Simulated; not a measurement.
# TiCo3: convergence and cost

Aim, for TiCo3: sweep the k-point mesh shifted by half a step.

Computed with an electronic-structure code (DFT PBE, scalar-relativistic, plane waves, PAW, unless a step's input says otherwise).

3 further runs of the same task are left out: 2 for a known fault of the program, 1 set aside as unsound or not needed.

## 1. The structure to begin with

It takes space group Pm-3m (No. 221, cubic). Conventional cell: a = 3.614 Å, b = 3.614 Å, c = 3.614 Å, α = 90.00°, β = 90.00°, γ = 90.00°. Ti (site symmetry m-3m) is surrounded by 12 Co at 2.56 Å. Co (site symmetry 4/mmm) is surrounded by 4 Ti at 2.56 Å and 8 Co at 2.56 Å.

Structure file:

```
Ti Co
1.0
     3.61400    0.00000    0.00000
     0.00000    3.61400    0.00000
     0.00000    0.00000    3.61400
Ti Co
1 3
Direct
  0.00000 0.00000 0.00000
  0.00000 0.50000 0.50000
  0.50000 0.00000 0.50000
  0.50000 0.50000 0.00000
```

Source of the structure: the Crystallography Open Database. It is taken as it stands there.

## 2. The base input

File input.yaml:

```yaml
crystal:
  lattice:
    - [3.614, 0.0, 0.0]
    - [0.0, 3.614, 0.0]
    - [0.0, 0.0, 3.614]
  atoms:
    - { symbol: Ti, position: [0.0, 0.0, 0.0], spin: -0.43 }
    - { symbol: Co, position: [0.0, 0.5, 0.5], spin: 1.24 }
    - { symbol: Co, position: [0.5, 0.0, 0.5], spin: 1.24 }
    - { symbol: Co, position: [0.5, 0.5, 0.0], spin: 1.24 }
basis:
  ecutwfc: 420
kpoints:
  mp_grid: { grid: [12, 12, 12] }
hamiltonian:
  xc: pbe
scf:
  occupations: { method: gaussian, width: 0.1 }
output:
  forces: true
  stress: true
  eigenvalues: true
  populations: true
  write_density: true
  write_potential: true
  elf: true
  volumetric_format: npy
magnetization:
  spin_polarized: true
```


## 3. K-point mesh shifted by half a step: 6×6×6

File input.yaml:

```yaml
crystal:
  lattice:
    - [3.614, 0.0, 0.0]
    - [0.0, 3.614, 0.0]
    - [0.0, 0.0, 3.614]
  atoms:
    - { symbol: Ti, position: [0.0, 0.0, 0.0], spin: -0.44 }
    - { symbol: Co, position: [0.0, 0.5, 0.5], spin: 1.23 }
    - { symbol: Co, position: [0.5, 0.0, 0.5], spin: 1.23 }
    - { symbol: Co, position: [0.5, 0.5, 0.0], spin: 1.23 }
basis:
  ecutwfc: 420
kpoints:
  mp_grid: { grid: [6, 6, 6], shift: [0.5, 0.5, 0.5] }
hamiltonian:
  xc: pbe
scf:
  occupations: { method: gaussian, width: 0.1 }
output:
  forces: true
  stress: true
  eigenvalues: true
  populations: true
magnetization:
  spin_polarized: true
```

Run with:

```
$ dft run input.yaml --threads 1 --pin off --max-ram 2560MiB --backend cpu --events-out ev --progress --plain --runs-dir out
```

The program printed (excerpt; [...] marks lines left out):

```text
Warning: RAYON_NUM_THREADS=1 ignored (pool sized by the plan → 1); use --threads N
[...]
Pseudopotentials: kind: paw
Pseudopotential: Ti, paw, valence charge 12, recommended cutoff 420 eV (normal), Ti.paw
Pseudopotential: Co, paw, valence charge 17, recommended cutoff 420 eV (normal), Co.paw
Functional definition: PBE
[...]
Crystal: 4 atoms, lattice volume = 47.202 Å³
Basis set: ecut = 420 eV, 925 PW (Γ), exchange–correlation on 50×50×50 points (8 copies of the dense FFT grid, shifted against one another)
Bands: 41, of which v1, the nominal top of the filled ones, is band 32 counted from 1 (31 counted from 0)
Symmetry: 48 space group operations
Space group: Pm-3m (ITA 221), of the structure as read, at distance tolerance 3.6e-5 Å
Magnetic group: BNS 221.92 (UNI 1594), of the structure as read, at distance tolerance 3.6e-5 Å
k-points: 10 of 216
[...]
Starting moments: Σ|m| = 4.13 μB on 4 of 4 sites
[...]
SCF iter   1: F=—  HF=-17878.375168 eV  |F-HF|=—  |Δ(HF+E_count)|=         —  Δρ=8.14e-2 (↑8.14e-2 ↓4.56e-2)  dr2=3.96e0  dr2_m=3.54e-1  M=2.276 μB ∫|m|=3.010 μB  β_m=0.30  ethr=3.10e-3  ⟨swp⟩=4.7  Hψ=2485  notcnv=0
[...]
spin=Collinear: Kerker preconditioning applied to the charge; magnetization (m = ρ↑ − ρ↓) channel mixes plain (no charge-response kernel on spin).
[...]
SCF iter  13: F=-17879.163210 eV  HF=-17879.163210 eV  |F-HF|=4.22e-8  |Δ(HF+E_count)|=   3.83e-9  Δρ=6.92e-6 (↑2.62e-6 ↓6.92e-6)  dr2=4.71e-8  dr2_m=2.22e-9  M=2.640 μB ∫|m|=4.013 μB  ethr=4.83e-11  ⟨swp⟩=7.7  Hψ=2926  notcnv=0
[...]
SCF converged after 13 iterations
Magnetization: 2.6398 μB (32.8199 up, 30.1801 down)
Absolute magnetization: 4.0135 μB (∫|ρ↑−ρ↓|, with the PAW one-centre terms)
Spin contamination: 0.1873 ħ² per cell (⟨S²⟩ above its minimum at these occupations)
Per-site moments (μB) at R_I (Å): [(-0.3963365440428963, 1.0541371117233753), (1.1021489705046692, 1.0541371117233753), (1.1021489705046683, 1.0541371117233753), (1.1021489705046679, 1.0541371117233753)]
Free energy (F): -17879.163210 eV
[...]
E sigma→0 (E₀):  -17879.149302 eV
Entropy (-TS):   -0.027817 eV (-6.954 meV/atom)
Fermi energy:    17.706477 eV
[...]
--- Forces (eV/Å), atoms counted from 1 ---
  atom   1  Ti    -0.00000000     0.00000000     0.00000000
  atom   2  Co     0.00000000     0.00000000    -0.00000000
  atom   3  Co     0.00000000    -0.00000000    -0.00000000
  atom   4  Co     0.00000000    -0.00000000     0.00000000
[...]
--- Stress (GPa, compression-positive) ---
       -1.588161       0.000000       0.000000
        0.000000      -1.588161       0.000000
        0.000000       0.000000      -1.588161
  P = ⅓ Tr σ = -1.5882 GPa (-15.882 kbar)
--- Band table (eV; the first three rows and the last of 20) ---
[...]
--- Löwdin populations: 4 sites ---
  site symbol       q [e]    m [muB]
     0     Ti     11.8840    -0.5380
     1     Co     16.7868     1.1094
     2     Co     16.7868     1.1094
     3     Co     16.7868     1.1094
  spilling = 0.011993 (of n_electrons = 63.000000)
```

Wall time 5.8 s (1 thread of Arm Neoverse V1, shared host); peak memory 0.36 GiB.

Result: -4469.7873 eV/atom at zero smearing, pressure -1.59 GPa and no gap on the mesh. Site moments in spheres: Ti -0.40, Co +1.10 (×3) μB; cell moment 2.64 μB.

## 4. K-point mesh shifted by half a step set to 8×8×8

input.yaml: that of step 3 with these lines changed.

```diff
@@ -13,3 +13,3 @@
 kpoints:
-  mp_grid: { grid: [6, 6, 6], shift: [0.5, 0.5, 0.5] }
+  mp_grid: { grid: [8, 8, 8], shift: [0.5, 0.5, 0.5] }
 hamiltonian:
```

Run with:

```
$ dft run input.yaml --threads 1 --pin off --max-ram 2560MiB --backend cpu --events-out ev --progress --plain --runs-dir out
```

The program printed:

```text
Warning: RAYON_NUM_THREADS=1 ignored (pool sized by the plan → 1); use --threads N
Engine: dft, aarch64-unknown-linux-gnu
[... 4 set-up lines as earlier in the session ...]
  parameter kappa = 0.804
  parameter beta = 0.06672455060314922
  exchange = pbe_x(kappa = kappa, mu = beta*pi^2/3)
  correlation = pbe_c(beta = beta)
Crystal: 4 atoms, lattice volume = 47.202 Å³
Basis set: ecut = 420 eV, 925 PW (Γ), exchange–correlation on 50×50×50 points (8 copies of the dense FFT grid, shifted against one another)
Bands: 41, of which v1, the nominal top of the filled ones, is band 32 counted from 1 (31 counted from 0)
[... 2 set-up lines as earlier in the session ...]
Magnetic group: BNS 221.92 (UNI 1594), of the structure as read, at distance tolerance 3.6e-5 Å
k-points: 20 of 512
Non-local potential: Ti, projectors of the file, l = 0: 3, l = 1: 2, l = 2: 3, l = 3: 1
Non-local potential: Co, projectors of the file, l = 0: 3, l = 1: 2, l = 2: 3, l = 3: 1
PAW form: soft (Blöchl's): semilocal exchange-correlation on the pseudo side does not see the compensation charge
PAW one-centre angular grid: Ti, 590 points (default); XC on 64 Gauss nodes
PAW one-centre angular grid: Co, 590 points (default); XC on 64 Gauss nodes
Initial density: superposition of atomic densities (chi_scale 0.1, normalization cell)
Starting moments: Σ|m| = 4.13 μB on 4 of 4 sites
Initial wavefunctions: pseudopotential atomic-orbital guess
Functional: x = pbe(κ = 0.804, μ = 0.2195149727645171), c = pbe(β = 0.06672455060314922)
SCF iter   1: F=—  HF=-17878.376697 eV  |F-HF|=—  |Δ(HF+E_count)|=         —  Δρ=7.74e-2 (↑7.74e-2 ↓4.82e-2)  dr2=3.99e0  dr2_m=2.65e-1  M=2.382 μB ∫|m|=3.109 μB  β_m=0.30  ethr=3.10e-3  ⟨swp⟩=4.6  Hψ=4963  notcnv=0
Mixer restart at iter 1: flushing history
preconditioner: auto → Kerker (q_TF=auto, 2.863 Å⁻¹)  [metal: Δε(μ)=0.027 eV  Ē_g=10.540 eV  σ=0.100 eV  W_gap=0.15  n_scr=18 (ndim 8)  ℏωp=32.9 eV  f_vac=0.000  D(μ)=6.45/eV (n_scr^D=92)]
spin=Collinear: Kerker preconditioning applied to the charge; magnetization (m = ρ↑ − ρ↓) channel mixes plain (no charge-response kernel on spin).
SCF iter   2: F=—  HF=-17876.889361 eV  |F-HF|=—  |Δ(HF+E_count)|=    1.49e0  Δρ=2.89e-2 (↑1.72e-2 ↓2.89e-2)  dr2=7.28e-1  dr2_m=8.11e-2  M=2.819 μB ∫|m|=3.761 μB  β_m=0.33  ethr=3.10e-3  ⟨swp⟩=2.0  Hψ=2744  notcnv=0  defer=57
SCF iter   3: F=—  HF=-17877.628697 eV  |F-HF|=—  |Δ(HF+E_count)|=   7.39e-1  Δρ=1.87e-2 (↑1.87e-2 ↓1.80e-2)  dr2=4.42e-1  dr2_m=5.58e-2  M=2.799 μB ∫|m|=3.837 μB  β_m=0.66  ethr=1.15e-3  ⟨swp⟩=2.2  Hψ=1953  notcnv=0  defer=57
SCF iter   4: F=—  HF=-17879.076501 eV  |F-HF|=—  |Δ(HF+E_count)|=    1.45e0  Δρ=1.66e-2 (↑1.66e-2 ↓6.34e-3)  dr2=2.24e-1  dr2_m=1.53e-2  M=2.716 μB ∫|m|=3.922 μB  β_m=0.83  ethr=7.02e-4  ⟨swp⟩=2.8  Hψ=2809  notcnv=0  defer=57
SCF iter   5: F=—  HF=-17879.180991 eV  |F-HF|=—  |Δ(HF+E_count)|=   1.04e-1  Δρ=6.53e-3 (↑6.53e-3 ↓4.47e-3)  dr2=5.98e-3  dr2_m=1.18e-2  M=2.715 μB ∫|m|=3.976 μB  β_m=0.92  ethr=3.55e-4  ⟨swp⟩=2.3  Hψ=2479  notcnv=0  defer=64
SCF iter   6: F=—  HF=-17879.184909 eV  |F-HF|=—  |Δ(HF+E_count)|=   3.92e-3  Δρ=3.12e-3 (↑2.88e-3 ↓3.12e-3)  dr2=6.04e-4  dr2_m=3.69e-3  M=2.716 μB ∫|m|=4.010 μB  β_m=0.96  ethr=9.49e-6  ⟨swp⟩=2.0  Hψ=2851  notcnv=0  defer=64
SCF iter   7: F=—  HF=-17879.185528 eV  |F-HF|=—  |Δ(HF+E_count)|=   6.19e-4  Δρ=3.53e-3 (↑3.53e-3 ↓2.38e-3)  dr2=9.74e-3  dr2_m=1.53e-4  M=2.717 μB ∫|m|=4.035 μB  β_m=0.94  ethr=9.59e-7  ⟨swp⟩=2.3  Hψ=2977  notcnv=0  defer=64
SCF iter   8: F=—  HF=-17879.185065 eV  |F-HF|=—  |Δ(HF+E_count)|=   4.63e-4  Δρ=1.20e-3 (↑1.20e-3 ↓1.05e-3)  dr2=3.98e-5  dr2_m=5.33e-4  M=2.716 μB ∫|m|=4.031 μB  β_m=0.81  ethr=9.59e-7  ⟨swp⟩=2.0  Hψ=2936  notcnv=0  defer=64
SCF iter   9: F=—  HF=-17879.185049 eV  |F-HF|=—  |Δ(HF+E_count)|=   1.62e-5  Δρ=4.78e-4 (↑4.78e-4 ↓4.11e-4)  dr2=1.88e-5  dr2_m=8.20e-5  M=2.717 μB ∫|m|=4.037 μB  β_m=0.91  ethr=6.31e-8  ⟨swp⟩=2.0  Hψ=2337  notcnv=0  defer=64
SCF iter  10: F=—  HF=-17879.185042 eV  |F-HF|=—  |Δ(HF+E_count)|=   7.05e-6  Δρ=2.18e-4 (↑2.18e-4 ↓1.65e-4)  dr2=4.77e-5  dr2_m=9.31e-7  M=2.717 μB ∫|m|=4.042 μB  β_m=0.85  ethr=2.98e-8  ⟨swp⟩=2.1  Hψ=2686  notcnv=0  defer=64
SCF iter  11: F=—  HF=-17879.185056 eV  |F-HF|=—  |Δ(HF+E_count)|=   1.41e-5  Δρ=3.84e-5 (↑2.97e-5 ↓3.84e-5)  dr2=1.63e-6  dr2_m=3.09e-8  M=2.717 μB ∫|m|=4.041 μB  β_m=0.93  ethr=2.98e-8  ⟨swp⟩=2.0  Hψ=2254  notcnv=0  defer=64
SCF iter  12: F=—  HF=-17879.185056 eV  |F-HF|=—  |Δ(HF+E_count)|=   4.92e-7  Δρ=6.45e-6 (↑2.18e-6 ↓6.45e-6)  dr2=3.57e-8  dr2_m=3.38e-9  M=2.717 μB ∫|m|=4.041 μB  β_m=0.96  ethr=2.58e-9  ⟨swp⟩=2.0  Hψ=2164  notcnv=0  defer=64
SCF iter  13: F=-17879.185056 eV  HF=-17879.185056 eV  |F-HF|=2.08e-9  |Δ(HF+E_count)|=   5.82e-9  Δρ=1.82e-6 (↑1.08e-6 ↓1.82e-6)  dr2=2.64e-9  dr2_m=1.92e-10  M=2.717 μB ∫|m|=4.041 μB  ethr=5.66e-11  ⟨swp⟩=7.6  Hψ=6088  notcnv=0
SCF 1 converged in 13 iterations: F = -17879.185056 eV  dr2 = 2.64e-9
SCF converged after 13 iterations
Magnetization: 2.7167 μB (32.8584 up, 30.1416 down)
Absolute magnetization: 4.0416 μB (∫|ρ↑−ρ↓|, with the PAW one-centre terms)
Spin contamination: 0.1728 ħ² per cell (⟨S²⟩ above its minimum at these occupations)
Per-site moments (μB) at R_I (Å): [(-0.39454764481029836, 1.0541371117233753), (1.1204482717084088, 1.0541371117233753), (1.120448271708409, 1.0541371117233753), (1.1204482717084079, 1.0541371117233753)]
Free energy (F): -17879.185056 eV
Harris-Foulkes:  -17879.185056 eV  (|F-HF|=2.08e-9)
Internal energy: -17879.166539 eV  (E = F + TS)
E sigma→0 (E₀):  -17879.175797 eV
Entropy (-TS):   -0.018518 eV (-4.629 meV/atom)
Fermi energy:    17.713687 eV
--- Per-component energies (eV) ---
  E_band       = -875.938810
  E_kinetic    = 1640.279387
  E_local      = -9634.289698  (includes V_loc(G=0)·N_el)
  E_nonlocal   = 1367.622472
  E_hartree    = 4064.826330
  E_xc         = -576.620793
  E_vxc        = -740.371250  (∫ρ·V_xc dr)
  E_paw        = -5593.571093  (= ΣΔE_a)
  E_vpaw       = -1638.835318  (= ΣTr[D̂ρ^β])
  E_aug_tail   = 0.000379  (compensation charges beyond the density's cutoff)
  E_ewald      = -9147.413523
  E_smearing   = -0.018518  (= −TS)
  E_closure    = 0.000000  (closes the sum)
  Σ components = -17879.185056   (vs F -17879.185056, Δ=0.00e0)
--- Forces (eV/Å), atoms counted from 1 ---
  atom   1  Ti    -0.00000000    -0.00000000     0.00000000
  atom   2  Co     0.00000000     0.00000000     0.00000000
  atom   3  Co     0.00000000    -0.00000000     0.00000000
  atom   4  Co     0.00000000     0.00000000     0.00000000
  max |Σ_I F_I| component: 2.24e-28 eV/Å
--- Stress (GPa, compression-positive) ---
       -1.493798       0.000000       0.000000
        0.000000      -1.493798       0.000000
        0.000000       0.000000      -1.493798
  P = ⅓ Tr σ = -1.4938 GPa (-14.938 kbar)
--- Band table (eV; the first three rows and the last of 40) ---
  k-point 0 ↑: bands = ["-77.7461", "-77.7089", "-77.7089", "-41.1290", "-41.1217", "-41.1217", "-40.9331", "-40.9331", "-40.9287", "-40.9232", "-40.9175", "-40.9175", "-38.6780", "-14.9484", "-14.9470", "-14.9470", "9.7960", "13.2420", "13.2420", "13.4402", "13.9848", "13.9873", "13.9873", "15.9272", "16.0090", "16.0090", "16.7544", "16.7544", "17.2280", "17.4013", "17.4013", "17.5691", "19.6139", "19.6139", "19.7944", "20.4549", "20.4549", "21.3711", "21.3711", "21.7232", "28.7872"]
  k-point 1 ↑: bands = ["-77.7435", "-77.7114", "-77.7090", "-41.1293", "-41.1170", "-41.1088", "-40.9399", "-40.9394", "-40.9301", "-40.9265", "-40.9194", "-40.9186", "-38.6748", "-14.9632", "-14.9482", "-14.9474", "10.1952", "13.3580", "13.4795", "13.6005", "14.1095", "14.1424", "14.1442", "15.7933", "16.0894", "16.0904", "16.6125", "16.7699", "16.8952", "16.9121", "17.1173", "17.5443", "18.5034", "19.4781", "19.5159", "19.7573", "20.5821", "20.9114", "22.5499", "22.6103", "28.6481"]
  k-point 2 ↑: bands = ["-77.7391", "-77.7158", "-77.7089", "-41.1250", "-41.1099", "-41.0930", "-40.9571", "-40.9470", "-40.9325", "-40.9249", "-40.9242", "-40.9201", "-38.6701", "-14.9849", "-14.9490", "-14.9481", "10.9483", "13.3769", "13.8858", "13.8935", "14.3313", "14.4484", "14.4524", "15.5508", "16.0530", "16.0596", "16.3078", "16.4063", "16.4138", "16.7426", "16.8978", "17.1726", "17.5311", "19.1121", "19.1747", "19.3836", "20.3593", "20.7493", "23.8901", "23.9287", "28.0477"]
  k-point 19 ↓: bands = ["-76.3739", "-76.3724", "-76.3724", "-39.7826", "-39.7703", "-39.7672", "-39.7672", "-39.6234", "-39.6234", "-39.6224", "-39.5704", "-39.5704", "-39.0480", "-15.3654", "-15.3639", "-15.3639", "13.5043", "13.6423", "13.6423", "14.3612", "16.5550", "16.5550", "16.6700", "16.7166", "16.8877", "16.8877", "16.9666", "16.9666", "17.1742", "17.6404", "17.6404", "17.8860", "18.6905", "19.0357", "19.0357", "19.9163", "19.9163", "20.3309", "20.7302", "20.7302", "25.7236"]
--- Löwdin populations: 4 sites ---
  site symbol       q [e]    m [muB]
     0     Ti     11.8810    -0.5308
     1     Co     16.7879     1.1277
     2     Co     16.7879     1.1277
     3     Co     16.7879     1.1277
  spilling = 0.011988 (of n_electrons = 63.000000)
```

Run time: 9.7 s. Hardware: 1 thread of Arm Neoverse V1, shared host; peak memory 0.41 GiB.

Read-out: -4469.7939 eV/atom at zero smearing, pressure -1.49 GPa and no gap on the mesh. Site moments in spheres: Ti -0.39, Co +1.12 (×3) μB; cell moment 2.72 μB.

(Part 1 of 2 ends here.)
